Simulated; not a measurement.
# Mg2TeS (R3m): elastic constants with PBEsol

Aim: the elastic constants of Mg2TeS with PBEsol.

Everything below comes from runs of the program. Logs are shortened: lines on timing, memory, paths and dates and some standing lists are left out, and cuts for length are marked.

### 1 The crystal as given

It takes space group R3m (No. 160, trigonal). The conventional cell has a = 4.310 Å, b = 4.310 Å, c = 21.245 Å, α = 90.00°, β = 90.00°, γ = 120.00°. Around Te (site symmetry 3m) lie 4 Mg at 2.74 to 2.81 Å. S (site symmetry 3m) has 4 Mg at 2.47 to 2.58 Å as nearest neighbours. Mg (site symmetry 3m) is surrounded by 1 S at 2.47 Å and 3 Te at 2.74 Å. Around Mg (site symmetry 3m) lie 3 S at 2.58 Å and 1 Te at 2.81 Å.

The cell comes from a database or a generator and needn't be the stable form of this composition.

### 2 Elastic constants, PBEsol

Contents of input.yaml:

```yaml
crystal:
  lattice:
    - [2.1547700298, 1.2440570568, 7.081509934]
    - [-2.1547700298, 1.2440570568, 7.081509934]
    - [0.0, -2.4881141135, 7.081509934]
  atoms:
    - { symbol: Te, position: [0.876903, 0.876903, 0.876903] }
    - { symbol: S, position: [0.373879, 0.373879, 0.373879] }
    - { symbol: Mg, position: [0.489945, 0.489945, 0.489945] }
    - { symbol: Mg, position: [0.00927567, 0.00927567, 0.00927567] }
hamiltonian:
  xc: pbesol
  pseudopotentials: { kind: paw }
kpoints:
  mp_grid: { grid: [6, 6, 6] }
scf:
  occupations: { method: fixed }
output:
  forces: true
  stress: true
elastic:
  mode: relaxed_ion
  stencil: two_point
```

Potentials or basis: built-in PAW.

Command:

```console
$ dft run input.yaml --threads 2 --pin off --max-ram 5632MiB --backend cpu --events-out ev --progress --plain --runs-dir out
```

Output:

```text
Warning: RAYON_NUM_THREADS=2 ignored (pool sized by the plan → 2); use --threads N
Engine: dft, x86_64-unknown-linux-gnu
Pseudopotentials: kind: paw
Pseudopotential: Te, paw, valence charge 16, recommended cutoff 420 eV (normal), Te.paw
Pseudopotential: S, paw, valence charge 6, recommended cutoff 420 eV (normal), S.paw
Pseudopotential: Mg, paw, valence charge 10, recommended cutoff 420 eV (normal), Mg.paw
Functional definition: PBEsol
  exchange = pbesol_x
  correlation = pbesol_c
Crystal: 4 atoms, lattice volume = 113.899 Å³
Basis set: ecut = 420 eV, 2213 PW (Γ), exchange–correlation on 108×108×108 points (8 copies of the dense FFT grid, shifted against one another)
Bands: 26, of which v1, the nominal top of the filled ones, is band 21 counted from 1 (20 counted from 0)
Symmetry: 6 space group operations
Space group: R3m (ITA 160), of the structure as read, at distance tolerance 4.8e-5 Å
k-points: 32 of 216 (time reversal used)
Non-local potential: Te, projectors of the file, l = 0: 2, l = 1: 2, l = 2: 2, l = 3: 2
Non-local potential: S, projectors of the file, l = 0: 2, l = 1: 2, l = 2: 2
Non-local potential: Mg, projectors of the file, l = 0: 3, l = 1: 2, l = 2: 1
PAW form: soft (Blöchl's): semilocal exchange-correlation on the pseudo side does not see the compensation charge
PAW frozen core: Te, regenerated for the run's functional, and the local potential with it (the file was generated under x = pbe(κ = 0.804, μ = 0.2195149727645171), c = pbe(β = 0.06672455060314922))
PAW frozen core: S, regenerated for the run's functional, and the local potential with it (the file was generated under x = pbe(κ = 0.804, μ = 0.2195149727645171), c = pbe(β = 0.06672455060314922))
PAW frozen core: Mg, regenerated for the run's functional, and the local potential with it (the file was generated under x = pbe(κ = 0.804, μ = 0.2195149727645171), c = pbe(β = 0.06672455060314922))
PAW one-centre angular grid: Te, 590 points (default); XC on 64 Gauss nodes
PAW one-centre angular grid: S, 110 points (default); XC on 64 Gauss nodes
PAW one-centre angular grid: Mg, 110 points (default); XC on 64 Gauss nodes
Initial density: superposition of atomic densities (neutral atoms: chi_scale 0, normalization atom), corrected by the library's trained network
Initial wavefunctions: pseudopotential atomic-orbital guess
Functional: x = pbesol(κ = 0.804, μ = 0.12345679012345678), c = pbesol(β = 0.046)
SCF iter   1: F=—  HF=-11614.722344 eV  |F-HF|=—  |Δ(HF+E_count)|=         —  Δρ=2.74e-3  dr2=1.49e-2  ethr=1.77e-3  ⟨swp⟩=5.0  Hψ=3257  notcnv=0  defer=95
preconditioner: auto → Resta (q_TF=auto, 2.310 Å⁻¹)  ε∞=3.4  [insulator: Δε(μ)=1.444 eV  Ē_g=8.928 eV  n_scr=28 (ndim 8)  ℏωp=13.9 eV  f_vac=0.063  ε∞_Penn≈3.4]
[... 458 lines left out ...]
  atom   4  Mg     0.00000000    -0.00000000     0.00001027
  max |Σ_I F_I| component: 7.35e-8 eV/Å
--- Stress (GPa, compression-positive) ---
       -1.384567       0.000000      -0.000000
        0.000000      -1.384567       0.000000
       -0.000000       0.000000      -1.273910
  P = ⅓ Tr σ = -1.3477 GPa (-13.477 kbar)
--- Band table (eV; the first three rows and the last of 32) ---
  k-point 0: bands = ["-70.9630", "-70.2559", "-37.9194", "-37.8952", "-37.8952", "-37.2080", "-37.2080", "-37.1818", "-30.7756", "-30.7647", "-30.7647", "-30.7378", "-30.7378", "-7.6799", "-5.8406", "0.4387", "2.5917", "2.5917", "3.5392", "4.4715", "4.4715", "5.8316", "8.0895", "9.9814", "9.9814", "10.1678"]
  k-point 1: bands = ["-70.9630", "-70.2559", "-37.9194", "-37.8953", "-37.8952", "-37.2081", "-37.2081", "-37.1818", "-30.7754", "-30.7648", "-30.7647", "-30.7378", "-30.7375", "-7.6035", "-5.7243", "0.6426", "1.9488", "2.4804", "3.2992", "3.4414", "4.2241", "6.7279", "8.7888", "9.3801", "9.7825", "10.4372"]
  k-point 2: bands = ["-70.9630", "-70.2559", "-37.9194", "-37.8957", "-37.8953", "-37.2083", "-37.2081", "-37.1818", "-30.7750", "-30.7652", "-30.7647", "-30.7379", "-30.7368", "-7.4421", "-5.4627", "0.9352", "1.2720", "1.9199", "2.2793", "3.0080", "3.8137", "7.5976", "8.3759", "9.0687", "9.9093", "10.3649"]
  k-point 31: bands = ["-70.9630", "-70.2559", "-37.9194", "-37.8952", "-37.8952", "-37.2080", "-37.2080", "-37.1818", "-30.7756", "-30.7647", "-30.7647", "-30.7378", "-30.7378", "-7.6494", "-5.9190", "1.5114", "1.7840", "2.6010", "2.6010", "4.4325", "4.4325", "7.0572", "8.3149", "9.3748", "10.2840", "10.2840"]
--- Elastic constants: 3 strain directions × 2 members + reference (group order 6) ---
  dense FFT box of the reference and of every strained cell: 54×54×54
  strains applied: 11, 33, 23; error gains: componentwise 1.00 (the most a stress slope's error grows in a printed constant), spectral 1.41 (1 for all six strains in a standard setting)
  reference relaxed by the batch: 5 steps; max|allowed force component| 3.08e-2 eV/Å at the deck's positions, 1.03e-5 at the last accepted step, 1.03e-5 by the solve of record
  largest displacement 3.8e-3 Å; the constants are those of the deck's cell at these positions:
  atoms:
    - { symbol: Te, position: [0.8770796187518708, 0.8770796187518708, 0.8770796187518708] }
    - { symbol: S, position: [0.3738104923532719, 0.3738104923532719, 0.37381049235327185] }
    - { symbol: Mg, position: [0.48980627570680324, 0.48980627570680324, 0.48980627570680313] }
    - { symbol: Mg, position: [0.009306283188054135, 0.009306283188054135, 0.009306283188054135] }
  C = ∂σ_k/∂η_j (tension-positive GPa; Voigt order 11 22 33 23 13 12):
        62.210     26.882     23.898     -5.784      0.000     -0.000
        26.882     62.210     23.898      5.784     -0.000      0.000
        24.007     24.007     69.801      0.000     -0.000      0.000
        -5.785      5.785      0.000     12.277     -0.000     -0.000
         0.000     -0.000      0.000      0.000     12.277     -5.785
        -0.000      0.000     -0.000     -0.000     -5.784     17.664
  reference stress σ⁰ (GPa):      1.385      1.385      1.274     -0.000      0.000     -0.000
  C* (energy form; C + prestress term) asymmetry max|C*_kj − C*_jk| = 8.844e-4 GPa — a small one proves nothing (zero by symmetry where the batch's group is 432, −43m or m−3m); a large one is finite-difference/SCF noise where every solve meets its electron count
  moduli (Voigt/Reuss/Hill, GPa): K = 38.20/38.16/38.18   G = 16.41/13.45/14.93   E = 39.62   ν = 0.327
  mechanically stable: yes (min eigenvalue of sym C = 8.59 GPa)
  strain η (Voigt 11):  stress-route row diagonal C_11 = 62.21 GPa, energy-path curvature d²(F+E_count+ΔE)/dδ²/Ω₀ = 62.21 GPa
         δ    σ_11 (GPa)             F (eV)   n_scf  n_hpsi   n_pw
    -2.000e-3       1.2596      -11614.7166591      10   31780   2235   relax 4 steps, max|allowed force component| 1.20e-5 eV/Å
     2.000e-3       1.5084      -11614.7127217      10   31849   2246   relax 4 steps, max|allowed force component| 3.43e-5 eV/Å
  strain η (Voigt 33):  stress-route row diagonal C_33 = 69.80 GPa, energy-path curvature d²(F+E_count+ΔE)/dδ²/Ω₀ = 69.80 GPa
         δ    σ_33 (GPa)             F (eV)   n_scf  n_hpsi   n_pw
    -2.000e-3       1.1341      -11614.7164917      10   14965   2235   relax 3 steps, max|allowed force component| 4.84e-6 eV/Å
     2.000e-3       1.4133      -11614.7128680      10   15027   2251   relax 4 steps, max|allowed force component| 2.39e-5 eV/Å
  strain η (Voigt 23):  stress-route row diagonal C_44 = 12.28 GPa, energy-path curvature d²(F+E_count+ΔE)/dδ²/Ω₀ = 11.62 GPa
         δ    σ_23 (GPa)             F (eV)   n_scf  n_hpsi   n_pw
    -2.000e-3      -0.0246      -11614.7147630      10   31822   2241   relax 5 steps, max|allowed force component| 8.89e-6 eV/Å
     2.000e-3       0.0245      -11614.7147628      10   31828   2241   relax 4 steps, max|allowed force component| 1.04e-5 eV/Å
```

elastic.tsv:

```text
# convention: tension-positive GPa; Voigt order 11 22 33 23 13 12; engineering shear strains; stresses and constants hold the Pulay correction, whose part of sigma0, of c and of each member's stress the lines and columns named pulay_correction_..._gpa give (of c_energy it is that of c and, on the columns of strains 1 to 3, that of sigma0; of a layer's constants it is that of c in the plane, times a tenth of its plane spacing in ang); where a line pulay_correction_withheld stands none holds it
[... 16 lines left out ...]
6	-6.7005115318e-15	2.2335038439e-15	-1.3406538219e-15	-1.1899700011e-15	-5.7844212070e0	1.7664288115e1	-7.0710893210e-15	1.8629260546e-15	-1.7112316112e-15	-1.1899700011e-15	-5.7844212070e0	1.7664288115e1	-2.2391961286e-18	7.4639870952e-19	-6.7188074872e-19	-3.5226420373e-19	6.5387474197e-4	1.4740115453e-3
```

elastic_members.tsv:

```text
# convention: tension-positive GPa; Voigt order 11 22 33 23 13 12; engineering shear strains; stresses and constants hold the Pulay correction, whose part of sigma0, of c and of each member's stress the lines and columns named pulay_correction_..._gpa give (of c_energy it is that of c and, on the columns of strains 1 to 3, that of sigma0; of a layer's constants it is that of c in the plane, times a tenth of its plane spacing in ang); where a line pulay_correction_withheld stands none holds it
[... 13 lines left out ...]
3	2.0000000000e-3	1.3730224926e0	1.3962101868e0	1.2738838671e0	2.4489912522e-2	-6.0841614383e-18	4.2794046196e-16	-1.1614714763e4	-1.1614714763e4	10	31828	2241	4	1.0388313719e-5	0.0000000000e0	-9.4100660340e-3	-9.4169223051e-3	-9.3536402089e-3	-1.9158749311e-5	-1.2722778715e-20	-2.0992584881e-18	1.4531223986e-6	0.0000000000e0
```

Wall time 7.6 min (2 threads of Intel Xeon at 2.50GHz (Skylake/Cascade Lake), shared host); peak memory 0.59 GiB.

Results:

* Free energy: -11614.7148 eV
* Pressure: -1.3 GPa
* Band gap on the k mesh: 1.36 eV, direct
* Voigt bulk modulus: 38 GPa

Stress tensor (GPa, compression positive):
```
-1.38  0.00  0.00
 0.00 -1.38  0.00
 0.00  0.00 -1.27
```

Levels at points of the mesh, in eV from the valence-band top:
```
              k point  band 19  band 20  band 21  band 22  band 23  band 24
   (0.00, 0.00, 0.00)    -0.93     0.00     0.00     1.36     3.62     5.51
  (0.00, 0.00, -0.50)    -2.28    -1.93    -0.83     3.12     3.69     4.57
 (0.00, -0.50, -0.50)    -2.04    -1.12    -0.71     2.21     3.07     3.58
(-0.50, -0.50, -0.50)    -1.87    -0.04    -0.04     2.59     3.84     4.90
```

Elastic tensor in Voigt notation (GPa, in the Cartesian axes of the cell as first typed):
```
62 27 24 -6  0  0
27 62 24  6  0  0
24 24 70  0  0  0
-6  6  0 12  0  0
 0  0  0  0 12 -6
 0  0  0  0 -6 18
```

Caveat: spin-orbit coupling is left out, which moves the levels of the heavy elements; the PAW data sets come from PBE, with cores solved anew for the run's functional, which leaves a small shift of forces and pressure.
